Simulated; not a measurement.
# BH₄NOSi: single points with varied inputs, part 2 of 2

Gaussian basis; the settings change from run to run.

### 7 wB97M-V/def2-mTZVP

Set apart from the defaults: charge -1, multiplicity 2, restricted open-shell orbitals, atoms shaken by 0.08 Å.

File in.yaml:

```yaml
crystal:
  periodic: [false, false, false]
  atoms:
    - {symbol: O, position_ang: [1.053111, 1.847815, 0.617021]}
    - {symbol: B, position_ang: [0.417154, 0.606328, 0.171400]}
    - {symbol: N, position_ang: [-0.791238, 0.071015, -0.331748]}
    - {symbol: Si, position_ang: [0.289841, -1.259717, -0.109564]}
    - {symbol: H, position_ang: [0.268579, 2.542105, 0.512907]}
    - {symbol: H, position_ang: [-1.683042, 0.352539, -0.755723]}
    - {symbol: H, position_ang: [-0.297660, -2.253944, 0.982874]}
    - {symbol: H, position_ang: [0.759076, -2.212329, -1.257090]}
basis:
  gaussian: {orbitals: def2-mTZVP}
total_charge: -1
magnetization: {spin_polarized: false, initial_magnetization: 1}
hamiltonian: {xc: {name: wB97M-V}}
output: {forces: true}
```

Run with:

```sh
> dft run in.yaml --threads 2 --pin off --events-out ev --progress --plain --max-ram 4352MiB
```

Standard output:

```text
Functional definition: wB97M-V
  name "wB97M-V"
  cite "Mardirossian & Head-Gordon, J. Chem. Phys. 144, 214110 (2016) doi:10.1063/1.4952647"
  cite "Becke, J. Chem. Phys. 107, 8554 (1997) doi:10.1063/1.475007"
  cite "Vydrov & Van Voorhis, J. Chem. Phys. 133, 244103 (2010) doi:10.1063/1.3521275"
  # Of w^i u^j: cxij and so on, Table III.
  parameter omega = 0.3/bohr
  parameter cx = 0.15
  parameter cx01 = 1.007
  parameter cx10 = 0.259
  parameter css00 = 0.443
  parameter css04 = -1.437
  parameter css10 = -4.535
  parameter css20 = -3.390
  parameter css43 = 4.278
  parameter cos00 = 1.000
  parameter cos10 = 1.358
  parameter cos20 = 2.924
  parameter cos21 = -8.812
  parameter cos60 = -1.390
  parameter cos61 = 9.142
  parameter b = 6.0
  parameter c = 0.01
  gx(w, u) = 1 - cx + cx01*u + cx10*w
  gss(w, u) = css00 + css04*u^4 + css10*w + css20*w^2 + css43*w^4*u^3
  gos(w, u) = cos00 + cos10*w + (cos20 + cos21*u)*w^2 + (cos60 + cos61*u)*w^6
  exchange = spin_sum(e_x_unif_sr(omega)*gx(b97_w, b97_u_x)) + cx*exact_x_sr(omega) + exact_x_lr(omega)
  correlation = spin_sum(e_c_pw_mod_same_spin*gss(b97_w, b97_u_same))
      + integral(e_c_pw_mod_opposite_spin*gos(b97_w_opposite, b97_u_opposite)) + vv10(b, c)
863 factors; their error is unknown
267 factors; integrals over basis functions are off by at most 1.4e-5 eV
mean field evaluation 1: about -12152.1101 eV, gradient 3.2e1 eV
mean field evaluation 2: about -12152.4541 eV, gradient 3.3e1 eV
mean field evaluation 4: about -12154.5584 eV, gradient 2.2e0 eV
mean field evaluation 8: about -12154.5806 eV, gradient 7.6e-2 eV
mean field evaluation 16: about -12154.6185 eV, gradient 5.8e-3 eV
mean field evaluation 32: about -12154.6185 eV, gradient 7.0e-5 eV
mean field -12154.61846235 eV, -446.6739897949 hartree, gradient 2.5e-5 eV, S^2 0.750000; 6 other end points of the search recorded, 0 dependent functions left out
the calculation of the forces begins
reference -12154.61851004 eV, -446.6739915476 hartree; 20, 19 occupied and 76, 77 virtual orbitals, 863 factors
Total energy: -12154.61851004 eV, -446.6739915476 hartree
Atom 0 at     1.053111     1.847815     0.617021 Å, force    -3.622869    -0.537143    -1.110842 eV/Å
Atom 1 at     0.417154     0.606328     0.171400 Å, force     1.364715     2.611235     0.307547 eV/Å
Atom 2 at    -0.791238     0.071015    -0.331748 Å, force    -0.477501     1.722007    -0.170759 eV/Å
Atom 3 at     0.289841    -1.259717    -0.109564 Å, force     0.863944    -4.233775     0.768707 eV/Å
Atom 4 at     0.268579     2.542105     0.512907 Å, force     1.773892    -1.161813     0.289156 eV/Å
Atom 5 at    -1.683042     0.352539    -0.755723 Å, force     0.269950     0.061309     0.313973 eV/Å
Atom 6 at    -0.297660    -2.253944     0.982874 Å, force     0.238347     0.662448    -0.903471 eV/Å
Atom 7 at     0.759076    -2.212329    -1.257090 Å, force    -0.410476     0.875730     0.505690 eV/Å
Dipole moment:    -0.300505     0.319620    -0.092061 e Å
```

Run time: 31 s. Hardware: 2 threads of Arm Neoverse V1, shared host; peak memory 0.47 GiB.

Largest force 4.389 eV/Å.

### 8 HSE06/def2-SVP

This run has charge -1, multiplicity 2.

File in.yaml:

```yaml
crystal:
  periodic: [false, false, false]
  atoms:
    - {symbol: O, position_ang: [0.885740, 1.819277, 0.641597]}
    - {symbol: B, position_ang: [0.390488, 0.624274, 0.253888]}
    - {symbol: N, position_ang: [-0.746869, 0.096627, -0.355293]}
    - {symbol: Si, position_ang: [0.303349, -1.276184, -0.028882]}
    - {symbol: H, position_ang: [0.299726, 2.559299, 0.456021]}
    - {symbol: H, position_ang: [-1.630762, 0.394726, -0.738904]}
    - {symbol: H, position_ang: [-0.221000, -2.275102, 0.940761]}
    - {symbol: H, position_ang: [0.811528, -2.000117, -1.224990]}
basis:
  gaussian: {orbitals: def2-SVP}
total_charge: -1
magnetization: {spin_polarized: true, initial_magnetization: 1}
hamiltonian: {xc: {name: HSE06}}
```

The command is unchanged.

Standard output:

```text
Functional definition: HSE06
  name "HSE06"
  cite "Heyd, Scuseria & Ernzerhof, J. Chem. Phys. 118, 8207 (2003) doi:10.1063/1.1564060"
  cite "Krukau, Vydrov, Izmaylov & Scuseria, J. Chem. Phys. 125, 224106 (2006) doi:10.1063/1.2404663"
  cite "Heyd & Scuseria, J. Chem. Phys. 120, 7274 (2004) doi:10.1063/1.1668634"
  cite "Ernzerhof & Perdew, J. Chem. Phys. 109, 3313 (1998) doi:10.1063/1.476928"
  cite "Perdew, Burke & Ernzerhof, Phys. Rev. Lett. 77, 3865 (1996) doi:10.1103/PhysRevLett.77.3865"
  parent pbe
  parameter a = 0.25
  parameter omega = 0.11/bohr
  # The whole range is PBE's own exchange, as in plane waves. The composition of these papers is wPBEh.
  exchange = pbe_x - a*pbe_x_sr(omega) + a*exact_x_sr(omega)
  correlation = pbe_c
786 factors; integrals over basis functions are off by at most 1.2e-3 eV
79 factors; integrals over basis functions are off by at most 4.8e-7 eV
mean field evaluation 1: about -12138.5458 eV, gradient 2.2e1 eV
mean field evaluation 2: about -12134.1507 eV, gradient 3.6e1 eV
mean field evaluation 4: about -12141.0038 eV, gradient 2.0e0 eV
mean field evaluation 8: about -12141.1504 eV, gradient 1.8e-1 eV
mean field evaluation 16: about -12141.1507 eV, gradient 4.2e-4 eV
mean field -12141.15069373 eV, -446.1790584270 hartree, gradient 5.1e-5 eV, S^2 0.754669; 2 other end points of the search recorded, 0 dependent functions left out
reference -12141.15073476 eV, -446.1790599347 hartree; 20, 19 occupied and 60, 61 virtual orbitals, 786 factors
Total energy: -12141.15073476 eV, -446.1790599347 hartree
```

Run time: 3 s. Hardware: 2 threads of Arm Neoverse V1, shared host.

⟨S²⟩ 0.755.

### 9 B2PLYP/def2-mTZVP

This run has the search for lower states set to light.

Changes to in.yaml since step 8:

```diff
@@ -12,5 +12,4 @@
 basis:
-  gaussian: {orbitals: def2-SVP}
-total_charge: -1
-magnetization: {spin_polarized: true, initial_magnetization: 1}
-hamiltonian: {xc: {name: HSE06}}
+  gaussian: {orbitals: def2-mTZVP}
+hamiltonian: {xc: {name: B2PLYP}}
+scf: {lower_state_search: light}
```

Same command.

Standard output:

```text
Functional definition: B2PLYP
  name "B2PLYP"
  cite "Grimme, J. Chem. Phys. 124, 034108 (2006) doi:10.1063/1.2148954"
  cite "Becke, Phys. Rev. A 38, 3098 (1988) doi:10.1103/PhysRevA.38.3098"
  cite "Lee, Yang & Parr, Phys. Rev. B 37, 785 (1988) doi:10.1103/PhysRevB.37.785"
  parameter a = 0.53
  parameter c = 0.27
  exchange = (1 - a)*b88_x + a*exact_x
  correlation = (1 - c)*lyp_c + c*(mp2_os + mp2_ss)
869 factors; integrals over basis functions are off by at most 9.9e-4 eV
mean field evaluation 1: about -12139.2965 eV, gradient 6.2e1 eV
mean field evaluation 2: about -12139.3250 eV, gradient 6.2e1 eV
mean field evaluation 4: about -12146.3050 eV, gradient 4.5e0 eV
mean field evaluation 8: about -12146.3585 eV, gradient 5.1e-1 eV
mean field evaluation 16: about -12146.3592 eV, gradient 5.3e-5 eV
mean field -12146.35915345 eV, -446.3704657914 hartree, gradient 2.9e-6 eV, S^2 0.000000; 0 other end points of the search recorded, 0 dependent functions left out
8 core orbitals not correlated: weight in the atoms' cores, before any rotation towards them, 1.000 or more for the frozen orbitals, at most 0.000 for the correlated occupied ones
reference -12146.35930831 eV, -446.3704714824 hartree; 11, 11 occupied and 77, 77 virtual orbitals, 869 factors
second order -17.93165873 eV of doubles, -0.00000000 eV of singles
Total energy: -12151.20085617 eV, -446.5483950844 hartree
```

Run time: 2.1 s. Hardware: 2 threads of Arm Neoverse V1, shared host.

### 10 B2PLYP/pcseg-2

Changes to in.yaml since step 9:

```diff
@@ -12,4 +12,4 @@
 basis:
-  gaussian: {orbitals: def2-mTZVP}
+  gaussian: {orbitals: pcseg-2}
 hamiltonian: {xc: {name: B2PLYP}}
-scf: {lower_state_search: light}
+output: {forces: true}
```

Same command.

Standard output:

```text
Functional definition: B2PLYP
  name "B2PLYP"
  cite "Grimme, J. Chem. Phys. 124, 034108 (2006) doi:10.1063/1.2148954"
  cite "Becke, Phys. Rev. A 38, 3098 (1988) doi:10.1103/PhysRevA.38.3098"
  cite "Lee, Yang & Parr, Phys. Rev. B 37, 785 (1988) doi:10.1103/PhysRevB.37.785"
  parameter a = 0.53
  parameter c = 0.27
  exchange = (1 - a)*b88_x + a*exact_x
  correlation = (1 - c)*lyp_c + c*(mp2_os + mp2_ss)
1081 factors; integrals over basis functions are off by at most 8.5e-4 eV
mean field evaluation 1: about -12139.5375 eV, gradient 6.4e1 eV
mean field evaluation 2: about -12139.6539 eV, gradient 6.4e1 eV
mean field evaluation 4: about -12147.0404 eV, gradient 4.9e0 eV
mean field evaluation 8: about -12147.1120 eV, gradient 5.2e-1 eV
mean field evaluation 16: about -12147.1127 eV, gradient 9.4e-5 eV
mean field -12147.11272232 eV, -446.3981589366 hartree, gradient 4.3e-6 eV, S^2 0.000000; 0 other end points of the search recorded, 0 dependent functions left out
8 core orbitals not correlated: weight in the atoms' cores, before any rotation towards them, 1.000 or more for the frozen orbitals, at most 0.000 for the correlated occupied ones
reference -12147.11289698 eV, -446.3981653551 hartree; 11, 11 occupied and 161, 161 virtual orbitals, 1081 factors
second order -21.50013190 eV of doubles, -0.00000000 eV of singles
the calculation of the forces begins
Total energy: -12152.91793259 eV, -446.6114964791 hartree
Atom 0 at     0.885740     1.819277     0.641597 Å, force     0.017362     0.197098     0.033256 eV/Å
Atom 1 at     0.390488     0.624274     0.253888 Å, force     0.023668    -0.103558    -0.001890 eV/Å
Atom 2 at    -0.746869     0.096627    -0.355293 Å, force    -0.185285     0.040910    -0.083186 eV/Å
Atom 3 at     0.303349    -1.276184    -0.028882 Å, force     0.049767    -0.289959    -0.013167 eV/Å
Atom 4 at     0.299726     2.559299     0.456021 Å, force     0.042769    -0.026826     0.017071 eV/Å
Atom 5 at    -1.630762     0.394726    -0.738904 Å, force     0.037892     0.000831     0.018187 eV/Å
Atom 6 at    -0.221000    -2.275102     0.940761 Å, force     0.071779     0.108045    -0.121184 eV/Å
Atom 7 at     0.811528    -2.000117    -1.224990 Å, force    -0.057953     0.073459     0.150914 eV/Å
Dipole moment:    -0.407243     0.200917    -0.168695 e Å
```

Wall time 11 s (2 threads of Arm Neoverse V1, shared host); peak memory 0.56 GiB.

Largest force 0.294 eV/Å, dipole 2.33 D.

### 11 All runs side by side

```
             level  charge  multiplicity               geometry  functions  energy (eV)    time
      B3LYP/6-31G*       0             1  relaxed, point charge         72   -12157.105  0.95 s
B3LYP5/aug-cc-pVTZ       0             1                relaxed        280   -12156.246    45 s
CCSD(T)/def2-TZVPP       0             1                relaxed        191   -12138.998    47 s
     RPA/6-31++G**       1             2                relaxed        104   -12129.953     7 s
     revPBE0/6-31G       0             1                relaxed         48   -12168.016  0.85 s
wB97M-V/def2-mTZVP      -1             2                 shaken         96   -12154.619    31 s
    HSE06/def2-SVP      -1             2                relaxed         80   -12141.151     3 s
 B2PLYP/def2-mTZVP       0             1                relaxed         96   -12151.201   2.1 s
    B2PLYP/pcseg-2       0             1                relaxed        180   -12152.918    11 s
```

### 12 Summary of results

The summary covers parts 1 to 2.

| quantity | value |
| --- | --- |
| runs | 9 |
| quickest | revPBE0/6-31G, 0.85 s |
| slowest | CCSD(T)/def2-TZVPP, 47 s |
| spread of total energies, same state and geometry | 29.0 eV |
| dipole, same state and geometry | 2.27 to 2.33 D |

Run time spans a factor of 55, from revPBE0/6-31G to CCSD(T)/def2-TZVPP. The jobs differ in tasks and options as well as level. The totals spread over 29 eV; they can't be compared across methods or bases. Some of these runs are scalar-relativistic and others not, which shifts the totals of all-electron atoms past neon by eV; core potentials, where a basis has them, take the core out of the total altogether. At the PBE0-D4/def2-TZVP geometry and in the same state, runs without warnings or point charges leave forces up to 0.44 eV/Å (B3LYP5/aug-cc-pVTZ).
